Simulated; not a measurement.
# CuCH3 (singlet): wB97M-V, B2PLYP over a scan of the distance Cu1–C2, def2-SVP, part 2 of 3

Gaussian basis; def2-SVP, all electrons in the functionals, frozen cores in the correlation of double hybrids and RPA. The steps go on from the part before.

**9. wB97M-V, 3.552 Å**

in.yaml

```yaml
crystal:
  periodic: [false, false, false]
  atoms:
    - {symbol: Cu, position_ang: [-0.693045, 0.005347, 0.004255]}
    - {symbol: C, position_ang: [2.858782, -0.022058, -0.017553]}
    - {symbol: H, position_ang: [3.201340, -1.058202, -0.014564]}
    - {symbol: H, position_ang: [3.218783, 0.496368, 0.872718]}
    - {symbol: H, position_ang: [3.207724, 0.487547, -0.917271]}
basis:
  gaussian: {orbitals: def2-SVP}
magnetization: {spin_polarized: true, initial_magnetization: 0}
hamiltonian: {xc: {name: wB97M-V}}
output: {forces: true, orbitals: {seedname: orbitals}}
```

Command:

```
$ dft run in.yaml --threads 1 --pin off --events-out ev --progress --plain --max-ram 2393MiB
```

What it wrote:

```text
Functional definition: wB97M-V
  name "wB97M-V"
  cite "Mardirossian & Head-Gordon, J. Chem. Phys. 144, 214110 (2016) doi:10.1063/1.4952647"
  cite "Becke, J. Chem. Phys. 107, 8554 (1997) doi:10.1063/1.475007"
  cite "Vydrov & Van Voorhis, J. Chem. Phys. 133, 244103 (2010) doi:10.1063/1.3521275"
  # Of w^i u^j: cxij and so on, Table III.
  parameter omega = 0.3/bohr
  parameter cx = 0.15
  parameter cx01 = 1.007
  parameter cx10 = 0.259
  parameter css00 = 0.443
  parameter css04 = -1.437
  parameter css10 = -4.535
  parameter css20 = -3.390
  parameter css43 = 4.278
  parameter cos00 = 1.000
  parameter cos10 = 1.358
  parameter cos20 = 2.924
  parameter cos21 = -8.812
  parameter cos60 = -1.390
  parameter cos61 = 9.142
  parameter b = 6.0
  parameter c = 0.01
  gx(w, u) = 1 - cx + cx01*u + cx10*w
  gss(w, u) = css00 + css04*u^4 + css10*w + css20*w^2 + css43*w^4*u^3
  gos(w, u) = cos00 + cos10*w + (cos20 + cos21*u)*w^2 + (cos60 + cos61*u)*w^6
  exchange = spin_sum(e_x_unif_sr(omega)*gx(b97_w, b97_u_x)) + cx*exact_x_sr(omega) + exact_x_lr(omega)
  correlation = spin_sum(e_c_pw_mod_same_spin*gss(b97_w, b97_u_same))
      + integral(e_c_pw_mod_opposite_spin*gos(b97_w_opposite, b97_u_opposite)) + vv10(b, c)
655 factors; integrals over basis functions are off by at most 4.3e-4 eV
144 factors; integrals over basis functions are off by at most 1.1e-4 eV
mean field evaluation 1: about -45707.7649 eV, gradient 3.6e1 eV
mean field evaluation 2: about -45703.2744 eV, gradient 6.1e1 eV
mean field evaluation 4: about -45711.8964 eV, gradient 2.9e0 eV
mean field evaluation 8: about -45711.9963 eV, gradient 1.3e-1 eV
mean field evaluation 16: about -45711.9969 eV, gradient 7.2e-4 eV
mean field evaluation 32: about -45659.3667 eV, gradient 3.6e1 eV
mean field evaluation 64: about -45712.0603 eV, gradient 6.6e-1 eV
mean field evaluation 96: about -45712.5335 eV, gradient 2.1e-3 eV
mean field evaluation 128: about -45712.2380 eV, gradient 1.7e0 eV
mean field -45712.53349102 eV, -1679.9046207269 hartree, gradient 1.4e-5 eV, S^2 0.856268; 12 other end points of the search recorded, 0 dependent functions left out
the calculation of the forces begins
reference -45712.53353918 eV, -1679.9046224967 hartree; 19, 19 occupied and 41, 41 virtual orbitals, 655 factors
Total energy: -45712.53353918 eV, -1679.9046224967 hartree
Atom 0 at    -0.693045     0.005347     0.004255 Å, force     0.497771    -0.003841    -0.003056 eV/Å
Atom 1 at     2.858782    -0.022058    -0.017553 Å, force     1.125895    -0.008649    -0.006913 eV/Å
Atom 2 at     3.201340    -1.058202    -0.014564 Å, force    -0.544057    -0.365740     0.005164 eV/Å
Atom 3 at     3.218783     0.496368     0.872718 Å, force    -0.537825     0.190694     0.322758 eV/Å
Atom 4 at     3.207724     0.487547    -0.917271 Å, force    -0.541784     0.187536    -0.317952 eV/Å
Dipole moment:    -0.005830     0.000045     0.000036 e Å
```

It took 45 s on 1 thread of Arm Neoverse V1, shared host; peak memory 0.29 GiB.

From the report: ⟨S²⟩ of the determinant 0.856 (pure singlet: 0.00). The determinant is far from a pure spin state, so its energy mixes those of several spin states (harmless only where they are near-degenerate, as at dissociation).

From 1.901 Å: +2.809 eV.

**10. wB97M-V, 4.088 Å**

in.yaml

```yaml
crystal:
  periodic: [false, false, false]
  atoms:
    - {symbol: Cu, position_ang: [-0.795591, 0.006139, 0.004885]}
    - {symbol: C, position_ang: [3.292210, -0.025402, -0.020214]}
    - {symbol: H, position_ang: [3.634768, -1.061546, -0.017225]}
    - {symbol: H, position_ang: [3.652211, 0.493024, 0.870057]}
    - {symbol: H, position_ang: [3.641152, 0.484203, -0.919932]}
basis:
  gaussian: {orbitals: def2-SVP}
magnetization: {spin_polarized: true, initial_magnetization: 0}
hamiltonian: {xc: {name: wB97M-V}}
output: {orbitals: {seedname: orbitals}}
```

Same command.

What it wrote (excerpt; [...] marks lines left out):

```text
Functional definition: wB97M-V
  name "wB97M-V"
  cite "Mardirossian & Head-Gordon, J. Chem. Phys. 144, 214110 (2016) doi:10.1063/1.4952647"
  cite "Becke, J. Chem. Phys. 107, 8554 (1997) doi:10.1063/1.475007"
  cite "Vydrov & Van Voorhis, J. Chem. Phys. 133, 244103 (2010) doi:10.1063/1.3521275"
  # Of w^i u^j: cxij and so on, Table III.
[...]
  gx(w, u) = 1 - cx + cx01*u + cx10*w
[...]
656 factors; integrals over basis functions are off by at most 4.3e-4 eV
144 factors; integrals over basis functions are off by at most 1.2e-4 eV
[...]
mean field -45712.37270048 eV, -1679.8987117835 hartree, gradient 2.7e-5 eV, S^2 0.962918; 10 other end points of the search recorded, 0 dependent functions left out
reference -45712.37275016 eV, -1679.8987136093 hartree; 19, 19 occupied and 41, 41 virtual orbitals, 656 factors
Total energy: -45712.37275016 eV, -1679.8987136093 hartree
```

Wall time 40 s (1 thread of Arm Neoverse V1, shared host); peak memory 0.29 GiB.

From the report: ⟨S²⟩ of the determinant 0.963 (pure singlet: 0.00). The determinant is far from a pure spin state, so its energy mixes those of several spin states (harmless only where they are near-degenerate, as at dissociation).

From 1.901 Å: +2.969 eV.

**11. wB97M-V, 5.069 Å**

in.yaml

```yaml
crystal:
  periodic: [false, false, false]
  atoms:
    - {symbol: Cu, position_ang: [-4.265303, 0.032910, 0.026189]}
    - {symbol: C, position_ang: [0.803451, -0.006199, -0.004933]}
    - {symbol: H, position_ang: [1.146009, -1.042343, -0.001944]}
    - {symbol: H, position_ang: [1.163452, 0.512227, 0.885338]}
    - {symbol: H, position_ang: [1.152393, 0.503406, -0.904651]}
basis:
  gaussian: {orbitals: def2-SVP}
magnetization: {spin_polarized: true, initial_magnetization: 0}
hamiltonian: {xc: {name: wB97M-V}}
output: {forces: true, orbitals: {seedname: orbitals}}
```

The command is unchanged.

What it wrote:

```text
Functional definition: wB97M-V
  name "wB97M-V"
  cite "Mardirossian & Head-Gordon, J. Chem. Phys. 144, 214110 (2016) doi:10.1063/1.4952647"
  cite "Becke, J. Chem. Phys. 107, 8554 (1997) doi:10.1063/1.475007"
  cite "Vydrov & Van Voorhis, J. Chem. Phys. 133, 244103 (2010) doi:10.1063/1.3521275"
  # Of w^i u^j: cxij and so on, Table III.
  parameter omega = 0.3/bohr
  parameter cx = 0.15
  parameter cx01 = 1.007
  parameter cx10 = 0.259
  parameter css00 = 0.443
  parameter css04 = -1.437
  parameter css10 = -4.535
  parameter css20 = -3.390
  parameter css43 = 4.278
  parameter cos00 = 1.000
  parameter cos10 = 1.358
  parameter cos20 = 2.924
  parameter cos21 = -8.812
  parameter cos60 = -1.390
  parameter cos61 = 9.142
  parameter b = 6.0
  parameter c = 0.01
  gx(w, u) = 1 - cx + cx01*u + cx10*w
  gss(w, u) = css00 + css04*u^4 + css10*w + css20*w^2 + css43*w^4*u^3
  gos(w, u) = cos00 + cos10*w + (cos20 + cos21*u)*w^2 + (cos60 + cos61*u)*w^6
  exchange = spin_sum(e_x_unif_sr(omega)*gx(b97_w, b97_u_x)) + cx*exact_x_sr(omega) + exact_x_lr(omega)
  correlation = spin_sum(e_c_pw_mod_same_spin*gss(b97_w, b97_u_same))
      + integral(e_c_pw_mod_opposite_spin*gos(b97_w_opposite, b97_u_opposite)) + vv10(b, c)
655 factors; integrals over basis functions are off by at most 4.3e-4 eV
144 factors; integrals over basis functions are off by at most 1.8e-4 eV
mean field evaluation 1: about -45705.9566 eV, gradient 3.6e1 eV
mean field evaluation 2: about -45702.2049 eV, gradient 5.7e1 eV
mean field evaluation 4: about -45709.9740 eV, gradient 7.0e0 eV
mean field evaluation 8: about -45710.3989 eV, gradient 2.8e-1 eV
mean field evaluation 16: about -45710.3994 eV, gradient 4.9e-5 eV
mean field evaluation 32: about -45649.7677 eV, gradient 4.0e1 eV
mean field evaluation 64: about -45711.0875 eV, gradient 5.3e0 eV
mean field evaluation 96: about -45711.0874 eV, gradient 5.3e0 eV
mean field evaluation 128: about -45710.8887 eV, gradient 1.9e1 eV
mean field -45712.31553312 eV, -1679.8966109219 hartree, gradient 4.6e-5 eV, S^2 0.999128; 13 other end points of the search recorded, 0 dependent functions left out
the calculation of the forces begins
reference -45712.31558617 eV, -1679.8966128715 hartree; 19, 19 occupied and 41, 41 virtual orbitals, 655 factors
Total energy: -45712.31558617 eV, -1679.8966128715 hartree
Atom 0 at    -4.265303     0.032910     0.026189 Å, force     0.015528    -0.000125    -0.000095 eV/Å
Atom 1 at     0.803451    -0.006199    -0.004933 Å, force     1.720836    -0.013250    -0.010566 eV/Å
Atom 2 at     1.146009    -1.042343    -0.001944 Å, force    -0.581833    -0.390360     0.005518 eV/Å
Atom 3 at     1.163452     0.512227     0.885338 Å, force    -0.575153     0.203552     0.344489 eV/Å
Atom 4 at     1.152393     0.503406    -0.904651 Å, force    -0.579378     0.200182    -0.339346 eV/Å
Dipole moment:     0.135905    -0.001049    -0.000834 e Å
```

Run time: 46 s. Hardware: 1 thread of Arm Neoverse V1, shared host; peak memory 0.29 GiB.

From the report: ⟨S²⟩ of the determinant 0.999 (pure singlet: 0.00). The determinant is far from a pure spin state, so its energy mixes those of several spin states (harmless only where they are near-degenerate, as at dissociation).

From 1.901 Å: +3.027 eV.

**12. wB97M-V, 6.430 Å**

in.yaml

```yaml
crystal:
  periodic: [false, false, false]
  atoms:
    - {symbol: Cu, position_ang: [-5.354050, 0.041310, 0.032874]}
    - {symbol: C, position_ang: [1.075637, -0.008299, -0.006604]}
    - {symbol: H, position_ang: [1.418195, -1.044443, -0.003615]}
    - {symbol: H, position_ang: [1.435638, 0.510127, 0.883667]}
    - {symbol: H, position_ang: [1.424579, 0.501306, -0.906322]}
basis:
  gaussian: {orbitals: def2-SVP}
magnetization: {spin_polarized: true, initial_magnetization: 0}
hamiltonian: {xc: {name: wB97M-V}}
output: {orbitals: {seedname: orbitals}}
```

Same command.

What it wrote (excerpt; [...] marks lines left out):

```text
Functional definition: wB97M-V
  name "wB97M-V"
  cite "Mardirossian & Head-Gordon, J. Chem. Phys. 144, 214110 (2016) doi:10.1063/1.4952647"
  cite "Becke, J. Chem. Phys. 107, 8554 (1997) doi:10.1063/1.475007"
  cite "Vydrov & Van Voorhis, J. Chem. Phys. 133, 244103 (2010) doi:10.1063/1.3521275"
  # Of w^i u^j: cxij and so on, Table III.
[...]
  gx(w, u) = 1 - cx + cx01*u + cx10*w
[...]
655 factors; integrals over basis functions are off by at most 4.3e-4 eV
145 factors; integrals over basis functions are off by at most 1.3e-4 eV
[...]
mean field -45712.30580886 eV, -1679.8962535619 hartree, gradient 1.9e-5 eV, S^2 1.002666; 11 other end points of the search recorded, 0 dependent functions left out
reference -45712.30586391 eV, -1679.8962555849 hartree; 19, 19 occupied and 41, 41 virtual orbitals, 655 factors
Total energy: -45712.30586391 eV, -1679.8962555849 hartree
```

It took 46 s on 1 thread of Arm Neoverse V1, shared host; peak memory 0.29 GiB.

From the report: ⟨S²⟩ of the determinant 1.003 (pure singlet: 0.00). The determinant is far from a pure spin state, so its energy mixes those of several spin states (harmless only where they are near-degenerate, as at dissociation).

From 1.901 Å: +3.036 eV.

**13. B2PLYP, 1.534 Å**

in.yaml

```yaml
crystal:
  periodic: [false, false, false]
  atoms:
    - {symbol: Cu, position_ang: [-0.306968, 0.002369, 0.001885]}
    - {symbol: C, position_ang: [1.226958, -0.009467, -0.007534]}
    - {symbol: H, position_ang: [1.569516, -1.045611, -0.004544]}
    - {symbol: H, position_ang: [1.586959, 0.508959, 0.882738]}
    - {symbol: H, position_ang: [1.575900, 0.500138, -0.907251]}
basis:
  gaussian: {orbitals: def2-SVP}
hamiltonian: {xc: {name: B2PLYP}}
correlation: {electrons: outside_noble_gas}
```

The command is unchanged.

What it wrote (excerpt; [...] marks lines left out):

```text
Functional definition: B2PLYP
  name "B2PLYP"
  cite "Grimme, J. Chem. Phys. 124, 034108 (2006) doi:10.1063/1.2148954"
  cite "Becke, Phys. Rev. A 38, 3098 (1988) doi:10.1103/PhysRevA.38.3098"
  cite "Lee, Yang & Parr, Phys. Rev. B 37, 785 (1988) doi:10.1103/PhysRevB.37.785"
[...]
652 factors; integrals over basis functions are off by at most 1.1e-3 eV
[...]
mean field -45702.00850044 eV, -1679.5178344573 hartree, gradient 9.0e-6 eV, S^2 0.000000; 0 other end points of the search recorded, 0 dependent functions left out
10 core orbitals not correlated: weight in the atoms' cores, before any rotation towards them, 1.000 or more for the frozen orbitals, at most 0.000 for the correlated occupied ones
reference -45702.00863081 eV, -1679.5178392482 hartree; 9, 9 occupied and 41, 41 virtual orbitals, 652 factors
second order -16.45392866 eV of doubles, -0.00000000 eV of singles
Total energy: -45706.45119155 eV, -1679.6811003440 hartree
```

Wall time 2.4 s (1 thread of Arm Neoverse V1, shared host).

**14. B2PLYP, 1.727 Å**

in.yaml

```yaml
crystal:
  periodic: [false, false, false]
  atoms:
    - {symbol: Cu, position_ang: [-0.343892, 0.002653, 0.002112]}
    - {symbol: C, position_ang: [1.383024, -0.010671, -0.008492]}
    - {symbol: H, position_ang: [1.725582, -1.046815, -0.005502]}
    - {symbol: H, position_ang: [1.743025, 0.507755, 0.881780]}
    - {symbol: H, position_ang: [1.731966, 0.498934, -0.908209]}
basis:
  gaussian: {orbitals: def2-SVP}
hamiltonian: {xc: {name: B2PLYP}}
correlation: {electrons: outside_noble_gas}
```

Launched as before.

What it wrote (excerpt; [...] marks lines left out):

```text
Functional definition: B2PLYP
  name "B2PLYP"
  cite "Grimme, J. Chem. Phys. 124, 034108 (2006) doi:10.1063/1.2148954"
  cite "Becke, Phys. Rev. A 38, 3098 (1988) doi:10.1103/PhysRevA.38.3098"
  cite "Lee, Yang & Parr, Phys. Rev. B 37, 785 (1988) doi:10.1103/PhysRevB.37.785"
[...]
652 factors; integrals over basis functions are off by at most 1.2e-3 eV
[...]
mean field -45703.50677370 eV, -1679.5728949841 hartree, gradient 2.0e-6 eV, S^2 0.000000; 0 other end points of the search recorded, 0 dependent functions left out
10 core orbitals not correlated: weight in the atoms' cores, before any rotation towards them, 1.000 or more for the frozen orbitals, at most 0.000 for the correlated occupied ones
reference -45703.50690158 eV, -1679.5728996835 hartree; 9, 9 occupied and 41, 41 virtual orbitals, 652 factors
second order -16.05082909 eV of doubles, -0.00000000 eV of singles
Total energy: -45707.84062544 eV, -1679.7321610977 hartree
```

Run time: 2.5 s. Hardware: 1 thread of Arm Neoverse V1, shared host.

**15. B2PLYP, 1.901 Å**

in.yaml

```yaml
crystal:
  periodic: [false, false, false]
  atoms:
    - {symbol: Cu, position_ang: [-0.377161, 0.002910, 0.002316]}
    - {symbol: C, position_ang: [1.523640, -0.011756, -0.009355]}
    - {symbol: H, position_ang: [1.866198, -1.047900, -0.006366]}
    - {symbol: H, position_ang: [1.883641, 0.506670, 0.880916]}
    - {symbol: H, position_ang: [1.872582, 0.497849, -0.909073]}
basis:
  gaussian: {orbitals: def2-SVP}
hamiltonian: {xc: {name: B2PLYP}}
correlation: {electrons: outside_noble_gas}
```

Launched as before.

What it wrote (excerpt; [...] marks lines left out):

```text
Functional definition: B2PLYP
  name "B2PLYP"
  cite "Grimme, J. Chem. Phys. 124, 034108 (2006) doi:10.1063/1.2148954"
  cite "Becke, Phys. Rev. A 38, 3098 (1988) doi:10.1103/PhysRevA.38.3098"
  cite "Lee, Yang & Parr, Phys. Rev. B 37, 785 (1988) doi:10.1103/PhysRevB.37.785"
[...]
652 factors; integrals over basis functions are off by at most 1.2e-3 eV
[...]
mean field -45703.86545210 eV, -1679.5860761719 hartree, gradient 1.7e-6 eV, S^2 0.000000; 0 other end points of the search recorded, 0 dependent functions left out
10 core orbitals not correlated: weight in the atoms' cores, before any rotation towards them, 1.000 or more for the frozen orbitals, at most 0.000 for the correlated occupied ones
reference -45703.86558024 eV, -1679.5860808810 hartree; 9, 9 occupied and 41, 41 virtual orbitals, 652 factors
second order -15.77553541 eV of doubles, -0.00000000 eV of singles
Total energy: -45708.12497480 eV, -1679.7426107440 hartree
```

Run time: 2.4 s. Hardware: 1 thread of Arm Neoverse V1, shared host.

(Part 2 of 3 ends here.)
